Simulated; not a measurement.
**NbN: stress in a strained cell**

NbN is deformed so: equal xx and yy strain of -1 %. What stress and forces result, by LAPW, PAW and all-electron datasets made for the crystal?

Computed with an electronic-structure code (DFT PBEsol, scalar-relativistic, unless a step's input says otherwise).

### Step 1. The structure to begin with

Symmetry: P6_3/mmc, No. 194, hexagonal system. The conventional cell has a = 2.967 Å, b = 2.967 Å, c = 5.538 Å, α = 90.00°, β = 90.00°, γ = 120.00°. Nb (site symmetry -6m2) is surrounded by 6 N at 2.20 Å. Around N (site symmetry -3m) lie 6 Nb at 2.20 Å.

Coordinates:

```cif
data_structure
_symmetry_space_group_name_H-M 'P6_3/mmc'
_symmetry_Int_Tables_number 194
_cell_length_a 2.9670
_cell_length_b 2.9670
_cell_length_c 5.5380
_cell_angle_alpha 90.000
_cell_angle_beta 90.000
_cell_angle_gamma 120.000
_cell_volume 42.22
loop_
_atom_site_label
_atom_site_type_symbol
_atom_site_symmetry_multiplicity
_atom_site_Wyckoff_symbol
_atom_site_fract_x
_atom_site_fract_y
_atom_site_fract_z
_atom_site_occupancy
Nb1 Nb 2 c 0.33333 0.66667 0.25000 1
N1 N 2 a 0.00000 0.00000 0.00000 1
```

The file gives the conventional cell by its symmetry; the runs use the cell typed in the input.

Atoms are numbered in the order of the input: Nb1, Nb2, N3, N4.

### Step 2. The deformed structure

Space group P6_3/mmc before, P6_3/mmc after.

### Step 3. Full-potential LAPW

input.yaml

```yaml
crystal:
  lattice:
    - [2.9373311261, 0.0, 0.0]
    - [-1.4686655631, 2.5438033745, 0.0]
    - [0.0, 0.0, 5.538]
  atoms:
    - { symbol: Nb, position: [0.3333333333, 0.6666666667, 0.25] }
    - { symbol: Nb, position: [0.6666666667, 0.3333333333, 0.75] }
    - { symbol: "N", position: [0.0, 0.0, 0.0] }
    - { symbol: "N", position: [0.0, 0.0, 0.5] }
kpoints:
  mp_grid: { grid: [14, 14, 7] }
  band_path:
    path:
      - [0.0, 0.0, 0.0]
      - [0.5, 0.0, 0.0]
      - [0.3333333333, 0.3333333333, 0.0]
      - [0.0, 0.0, 0.0]
      - [0.0, 0.0, 0.5]
      - [0.5, 0.0, 0.5]
      - [0.3333333333, 0.3333333333, 0.5]
      - [0.0, 0.0, 0.5]
      - [0.5, 0.0, 0.5]
    npoints: 5
scf:
  occupations: { method: fermi_dirac, width: 0.05 }
hamiltonian:
  xc: pbesol
  pseudopotentials: { kind: all_electron, lapw: { basis_error: 0.0005 } }
output:
  forces: true
  stress: true
  eigenvalues: true
```

Started as:

```
$ dft run input.yaml --threads 1 --pin off --max-ram 6144MiB --backend cpu --events-out ev --progress --plain --runs-dir out
```

The log of the run, shortened:

```text
LAPW: plane waves up to 9.459 Å⁻¹, error target 5.0e-4 eV per atom; small_component_spin mean_spin; N in spheres of 0.998 Å, 7 of its electrons in bands, Dirac shells []; Nb in spheres of 1.192 Å, 31 of its electrons in bands, Dirac shells []
[...]
Pseudopotentials: kind: all_electron
Pseudopotential: Nb, LAPW, valence charge 31, Koelling and Harmon's equation, gaussian nucleus
Pseudopotential: N, LAPW, valence charge 7, Koelling and Harmon's equation, gaussian nucleus
Functional definition: PBEsol
[...]
Crystal: 4 atoms, lattice volume = 41.380 Å³
Basis set: ecut = 340.88871741941756 eV, 623 PW (Γ), exchange–correlation at level 2
Bands: 46, of which v1, the nominal top of the filled ones, is band 38 counted from 1 (37 counted from 0)
Symmetry: 24 space group operations
Space group: P63/mmc (ITA 194), of the structure as read, at distance tolerance 3.5e-5 Å
k-points: 96 of 1372
[...]
SCF iter   1: F=—  HF=-210758.250416 eV  |F-HF|=—  |Δ(HF+E_count)|=         —  Δρ=1.60e-1  dr2=1.25e1  ethr=1.65e-2  ⟨swp⟩=2.0  Hψ=29255  notcnv=0
[...]
the basis was enlarged: its passes take 1.1 MiB over the memory plan, 1 of 1 planned eigensolver slots
[...]
SCF iter  10: F=-210752.293755 eV  HF=-210752.293755 eV  |F-HF|=1.73e-8  |Δ(HF+E_count)|=   9.26e-8  Δρ=5.45e-6  dr2=1.43e-8  ethr=3.11e-10  ⟨swp⟩=2.0  Hψ=13467  notcnv=0
[...]
NSCF: frozen V_eff on 41 k-points
SCF converged after 10 iterations
Free energy (F): -210752.293755 eV
[...]
E sigma→0 (E₀):  -210752.291026 eV
Entropy (-TS):   -0.005458 eV (-1.364 meV/atom)
Fermi energy:    22.575733 eV
[...]
--- Forces (eV/Å), atoms counted from 1 ---
  atom   1  Nb    -0.00000000     0.00000000     0.00000000
  atom   2  Nb     0.00000000    -0.00000000     0.00000000
  atom   3  N     -0.00000000     0.00000000    -0.00000000
  atom   4  N      0.00000000     0.00000000     0.00000000
[...]
--- Stress (GPa, compression-positive) ---
        5.190384       0.000000       0.000000
        0.000000       5.190384       0.000000
        0.000000       0.000000      -1.043560
  P = ⅓ Tr σ = 3.1124 GPa (31.124 kbar)
--- Band table (eV; the first three rows and the last of 96) ---
[...]
```

Run time: 90 s. Hardware: 1 thread of Arm Neoverse V1, shared host; peak memory 0.77 GiB.

In short: pressure 3.11 GPa; no gap.

### Step 4. PAW with frozen cores

input.yaml

```yaml
crystal:
  lattice:
    - [2.9373311261, 0.0, 0.0]
    - [-1.4686655631, 2.5438033745, 0.0]
    - [0.0, 0.0, 5.538]
  atoms:
    - { symbol: Nb, position: [0.3333333333, 0.6666666667, 0.25] }
    - { symbol: Nb, position: [0.6666666667, 0.3333333333, 0.75] }
    - { symbol: "N", position: [0.0, 0.0, 0.0] }
    - { symbol: "N", position: [0.0, 0.0, 0.5] }
kpoints:
  mp_grid: { grid: [14, 14, 7] }
scf:
  occupations: { method: fermi_dirac, width: 0.05 }
hamiltonian:
  xc: pbesol
  pseudopotentials: { kind: paw }
output:
  forces: true
  stress: true
  eigenvalues: true
  efg: { contact_densities: true }
  write_density: true
  write_potential: true
  elf: true
  volumetric_format: npy
```

Started as:

```
$ dft run input.yaml --threads 1 --pin off --max-ram 6144MiB --backend cpu --events-out ev --progress --plain --runs-dir out
```

The log of the run:

```text
Nb: output.efg is read without spin–orbit coupling, which moves field gradients at and beside such atoms by some per cent and up to a factor of two; PAW files take it under magnetization.noncollinear and magnetization.spin_orbit
Engine: dft
Pseudopotentials: kind: paw
Pseudopotential: Nb, paw, valence charge 13, recommended cutoff 420 eV (normal)
Pseudopotential: N, paw, valence charge 5, recommended cutoff 420 eV (normal)
[... 1 set-up line as earlier in the session ...]
  exchange = pbesol_x
  correlation = pbesol_c
Crystal: 4 atoms, lattice volume = 41.380 Å³
Basis set: ecut = 420 eV, 799 PW (Γ), exchange–correlation on 40×40×80 points (8 copies of the dense FFT grid, shifted against one another)
Bands: 22, of which v1, the nominal top of the filled ones, is band 18 counted from 1 (17 counted from 0)
[... 2 set-up lines as earlier in the session ...]
k-points: 96 of 1372
Non-local potential: Nb, projectors of the file, l = 0: 3, l = 1: 2, l = 2: 2, l = 3: 1
Non-local potential: N, projectors of the file, l = 0: 2, l = 1: 2, l = 2: 1
PAW form: soft (Blöchl's): semilocal exchange-correlation on the pseudo side does not see the compensation charge
PAW frozen core: Nb, regenerated for the run's functional, and the local potential with it (the file was generated under x = pbe(κ = 0.804, μ = 0.2195149727645171), c = pbe(β = 0.06672455060314922))
PAW frozen core: N, regenerated for the run's functional, and the local potential with it (the file was generated under x = pbe(κ = 0.804, μ = 0.2195149727645171), c = pbe(β = 0.06672455060314922))
PAW one-centre angular grid: Nb, 590 points (default); XC on 64 Gauss nodes
PAW one-centre angular grid: N, 110 points (default); XC on 64 Gauss nodes
Initial density: superposition of atomic densities (neutral atoms: chi_scale 0, normalization atom), corrected by the library's trained network
Initial wavefunctions: pseudopotential atomic-orbital guess
Functional: x = pbesol(κ = 0.804, μ = 0.12345679012345678), c = pbesol(β = 0.046)
SCF iter   1: F=—  HF=-9753.131191 eV  |F-HF|=—  |Δ(HF+E_count)|=         —  Δρ=1.70e-2  dr2=9.76e-2  ethr=1.77e-3  ⟨swp⟩=5.7  Hψ=9632  notcnv=0
preconditioner: auto → Kerker (q_TF=auto, 2.666 Å⁻¹)  [metal: Δε(μ)=0.129 eV  Ē_g=18.565 eV  σ=0.050 eV  W_gap=0.50  n_scr=10 (ndim 8)  ℏωp=32.7 eV  f_vac=0.000  D(μ)=0.61/eV (n_scr^D=2)]
SCF iter   2: F=—  HF=-9753.111522 eV  |F-HF|=—  |Δ(HF+E_count)|=   1.97e-2  Δρ=6.88e-3  dr2=9.60e-3  ethr=2.71e-4  ⟨swp⟩=2.1  Hψ=3410  notcnv=0
SCF iter   3: F=—  HF=-9753.110396 eV  |F-HF|=—  |Δ(HF+E_count)|=   1.13e-3  Δρ=3.26e-3  dr2=2.66e-3  ethr=2.67e-5  ⟨swp⟩=1.0  Hψ=2112  notcnv=0
SCF iter   4: F=—  HF=-9753.109819 eV  |F-HF|=—  |Δ(HF+E_count)|=   5.77e-4  Δρ=4.01e-4  dr2=5.08e-5  ethr=7.40e-6  ⟨swp⟩=2.6  Hψ=3260  notcnv=0
SCF iter   5: F=—  HF=-9753.109821 eV  |F-HF|=—  |Δ(HF+E_count)|=   1.94e-6  Δρ=6.89e-5  dr2=1.48e-6  ethr=1.41e-7  ⟨swp⟩=2.6  Hψ=3264  notcnv=0
SCF iter   6: F=-9753.109821 eV  HF=-9753.109821 eV  |F-HF|=4.25e-8  |Δ(HF+E_count)|=   5.77e-8  Δρ=1.34e-5  dr2=6.78e-8  ethr=2.78e-10  ⟨swp⟩=9.6  Hψ=14710  notcnv=0
SCF 1 converged in 6 iterations: F = -9753.109821 eV  dr2 = 6.78e-8
SCF converged after 6 iterations
Free energy (F): -9753.109821 eV
Harris-Foulkes:  -9753.109821 eV  (|F-HF|=4.25e-8)
Internal energy: -9753.104372 eV  (E = F + TS)
E sigma→0 (E₀):  -9753.107097 eV
Entropy (-TS):   -0.005449 eV (-1.362 meV/atom)
Fermi energy:    20.646746 eV
--- Per-component energies (eV) ---
  E_band       = -6.777058
  E_kinetic    = 1059.412095
  E_local      = -1412.440479  (includes V_loc(G=0)·N_el)
  E_nonlocal   = 330.405120
  E_hartree    = 426.472153
  E_xc         = -472.313297
  E_vxc        = -582.848832  (∫ρ·V_xc dr)
  E_paw        = -6279.374242  (= ΣΔE_a)
  E_vpaw       = -254.249417  (= ΣTr[D̂ρ^β])
  E_aug_tail   = 0.000208  (compensation charges beyond the density's cutoff)
  E_ewald      = -3405.699545
  E_core_change = 0.433616  (= ΣΔE_core)
  E_smearing   = -0.005449  (= −TS)
  E_closure    = -0.000000  (closes the sum)
  Σ components = -9753.109821   (vs F -9753.109821, Δ=0.00e0)
--- Forces (eV/Å), atoms counted from 1 ---
  atom   1  Nb     0.00000000     0.00000000     0.00000000
  atom   2  Nb    -0.00000000     0.00000000     0.00000000
  atom   3  N      0.00000000    -0.00000000     0.00000000
  atom   4  N     -0.00000000    -0.00000000     0.00000000
  max |Σ_I F_I| component: 9.25e-18 eV/Å
--- Stress (GPa, compression-positive) ---
        5.162448       0.000000       0.000000
        0.000000       5.162448       0.000000
        0.000000       0.000000      -0.995498
  P = ⅓ Tr σ = 3.1098 GPa (31.098 kbar)
--- PAW observables at the nuclei: V_zz in 10²¹ V/m², potentials from the cell's mean, atoms counted from 1 ---
  atom   1  Nb V_zz =    +3.899818   η = 0.0000   by run symmetry: allowed
            electrostatic potential = -6146.194377 V   contact ρ = 540028.069968 e/Å³
  atom   2  Nb V_zz =    +3.899818   η = 0.0000   by run symmetry: allowed
            electrostatic potential = -6146.194377 V   contact ρ = 540028.069968 e/Å³
  atom   3  N  V_zz =    -0.673961   η = 0.0000   by run symmetry: allowed
            electrostatic potential = -526.209906 V   contact ρ = 1404.043417 e/Å³
  atom   4  N  V_zz =    -0.673961   η = 0.0000   by run symmetry: allowed
            electrostatic potential = -526.209906 V   contact ρ = 1404.043417 e/Å³
--- Band table (eV; the first three rows and the last of 96) ---
  k-point 0: bands = ["-35.2707", "-35.1842", "-12.0922", "-11.2010", "-10.7806", "-10.7806", "-10.7429", "-10.7429", "3.1141", "5.7613", "11.6646", "15.3781", "15.3781", "16.5003", "16.5003", "17.5603", "17.7743", "19.5264", "19.5264", "21.0094", "21.0094", "21.2614"]
  k-point 1: bands = ["-35.2664", "-35.1886", "-12.0513", "-11.2489", "-10.7787", "-10.7787", "-10.7448", "-10.7448", "3.2245", "5.5895", "11.8877", "15.3992", "15.3992", "16.3765", "16.3765", "16.5716", "18.6707", "19.7581", "19.7581", "21.1228", "21.1228", "21.2238"]
  k-point 2: bands = ["-35.2545", "-35.2007", "-11.9350", "-11.3804", "-10.7735", "-10.7735", "-10.7500", "-10.7500", "3.5396", "5.1483", "12.4909", "15.4512", "15.4707", "15.4707", "16.1049", "16.1049", "19.5339", "20.3303", "20.3303", "21.0824", "21.3857", "21.3857"]
  k-point 95: bands = ["-35.0372", "-35.0357", "-11.7775", "-11.7374", "-11.5838", "-11.5556", "-11.2240", "-11.2121", "4.9470", "5.1326", "12.5559", "12.6096", "14.2382", "14.5710", "15.4925", "15.6275", "19.8276", "20.0024", "22.5329", "22.5580", "24.0468", "24.1522"]
```

Run time: 7.7 s. Hardware: 1 thread of Arm Neoverse V1, shared host; peak memory 0.39 GiB.

Result: pressure 3.11 GPa; no gap; Vzz Nb1 3.90 (η = 0.00), N3 -0.67 (η = 0.00) (10²¹ V/m²).

Density in a lattice plane of the grid's cell (edges 2.94 and 5.54 Å, at 0.000 of the third edge), which holds N.

Values in e/Å³, 12 rows by 6 columns:
```
2.56 1.34 0.39 0.25 0.39 1.34
0.59 0.46 0.47 0.67 0.47 0.46
0.25 0.29 0.72 1.31 0.72 0.29
0.59 0.46 0.47 0.67 0.47 0.46
2.56 1.34 0.39 0.25 0.39 1.34
3.50 2.32 0.45 0.20 0.45 2.32
2.56 1.34 0.39 0.25 0.39 1.34
0.59 0.46 0.47 0.67 0.47 0.46
0.25 0.29 0.72 1.31 0.72 0.29
0.59 0.46 0.47 0.67 0.47 0.46
2.56 1.34 0.39 0.25 0.39 1.34
3.50 2.32 0.45 0.20 0.45 2.32
```
Columns run along the first of these edges and rows up along the second, over one cell in 6 and 12 even steps from the bottom left corner. Atoms in the plane (fractional): N at (0.00, 0.00), N at (0.00, 0.50).

ELF in the same plane.

Values, 12 rows by 6 columns:
```
0.68 0.78 0.32 0.08 0.32 0.78
0.58 0.37 0.17 0.28 0.17 0.37
0.13 0.12 0.35 0.59 0.35 0.12
0.58 0.37 0.17 0.28 0.17 0.37
0.68 0.78 0.32 0.08 0.32 0.78
0.00 0.70 0.58 0.15 0.58 0.70
0.68 0.78 0.32 0.08 0.32 0.78
0.58 0.37 0.17 0.28 0.17 0.37
0.13 0.12 0.35 0.59 0.35 0.12
0.58 0.37 0.17 0.28 0.17 0.37
0.68 0.78 0.32 0.08 0.32 0.78
0.00 0.70 0.58 0.15 0.58 0.70
```
Columns run along the first of these edges and rows up along the second, over one cell in 6 and 12 even steps from the bottom left corner. Atoms in the plane (fractional): N at (0.00, 0.00), N at (0.00, 0.50).

Both are smooth fields of the valence electrons: close to the nuclei they are not physical.

Outside the cores ELF peaks at 0.81 in the shell around N, 0.7 Å from N; 0.68 between the atoms, 1.7 Å from Nb.

### Step 5. All-electron PAW on datasets made for the crystal

Changes to input.yaml since step 4:

```diff
@@ -16,3 +16,3 @@
   xc: pbesol
-  pseudopotentials: { kind: paw }
+  pseudopotentials: { kind: all_electron, datasets: crystal }
 output:
@@ -22,5 +22 @@
   efg: { contact_densities: true }
-  write_density: true
-  write_potential: true
-  elf: true
-  volumetric_format: npy
```

Started as:

```
$ dft run input.yaml --threads 1 --pin off --max-ram 6144MiB --backend cpu --events-out ev --progress --plain --runs-dir out
```

The log of the run, shortened:

```text
[...]
band count auto-derived: 29 (N_el = 36.0; filled up to band 18; 22 by the electrons, moments and atoms)
Nb: output.efg is read without spin–orbit coupling, which moves field gradients at and beside such atoms by some per cent and up to a factor of two; PAW files take it under magnetization.noncollinear and magnetization.spin_orbit
[...]
[... 1 set-up line as earlier in the session ...]
Pseudopotential: Nb, paw, valence charge 13, recommended cutoff 360 eV (normal), Koelling and Harmon's equation, gaussian nucleus
Pseudopotential: N, paw, valence charge 5, recommended cutoff 360 eV (normal), Koelling and Harmon's equation, gaussian nucleus
[... 1 set-up line as earlier in the session ...]
[...]
Crystal: 4 atoms, lattice volume = 41.380 Å³
Basis set: ecut = 360 eV, 659 PW (Γ), exchange–correlation on 40×40×72 points (8 copies of the dense FFT grid, shifted against one another)
[...]
--- Stress (GPa, compression-positive) ---
        5.192268       0.000000       0.000000
        0.000000       5.192268       0.000000
        0.000000       0.000000      -1.041230
  P = ⅓ Tr σ = 3.1144 GPa (31.144 kbar)
--- PAW observables at the nuclei: V_zz in 10²¹ V/m², potentials from the cell's mean, atoms counted from 1 ---
  atom   1  Nb V_zz =    +3.967402   η = 0.0000   by run symmetry: allowed
            electrostatic potential = -6144.357665 V   contact ρ = 540082.916504 e/Å³
  atom   2  Nb V_zz =    +3.967402   η = 0.0000   by run symmetry: allowed
            electrostatic potential = -6144.357665 V   contact ρ = 540082.916504 e/Å³
  atom   3  N  V_zz =    -0.670862   η = 0.0000   by run symmetry: allowed
            electrostatic potential = -525.430892 V   contact ρ = 1404.299792 e/Å³
  atom   4  N  V_zz =    -0.670862   η = 0.0000   by run symmetry: allowed
            electrostatic potential = -525.430892 V   contact ρ = 1404.299792 e/Å³
--- Band table (eV; the first three rows and the last of 96) ---
[... band rows left out ...]
[...]
```

It took 24 s on 1 thread of Arm Neoverse V1, shared host; peak memory 0.7 GiB.

Result: pressure 3.11 GPa; no gap; Vzz Nb1 3.97 (η = 0.00), N3 -0.67 (η = 0.00) (10²¹ V/m²).

### Step 6. Side by side

Stress (GPa, compression positive):

```csv
method,xx,yy,zz,yz,xz,xy
LAPW,5.19,5.19,-1.04,0.00,0.00,0.00
PAW,5.16,5.16,-1.00,0.00,0.00,0.00
crystal datasets,5.19,5.19,-1.04,0.00,0.00,0.00
```

```
          method  pressure (GPa)  Vzz Nb1 (10²¹ V/m²)  Vzz N3 (10²¹ V/m²)  SCF cycles, all passes
            LAPW            3.11                    –                   –                      10
             PAW            3.11                 3.90               -0.67                       6
crystal datasets            3.11                 3.97               -0.67                       9
```

### Step 7. Summary of results

| quantity | value |
| --- | --- |
| pressure | LAPW 3.11, PAW 3.11, crystal datasets 3.11 GPa |
| largest shear or deviatoric stress (LAPW) | 4.16 GPa |

In words: The largest part of the stress beyond the pressure is 4.16 GPa in size, in the zz component; the atoms are carried along and not relaxed. No run of the undeformed cell stands beside it, so the pressure holds what the given cell had before the change. PAW: stress within 0.05 GPa of LAPW. Crystal datasets: stress within 0.01 GPa of LAPW.
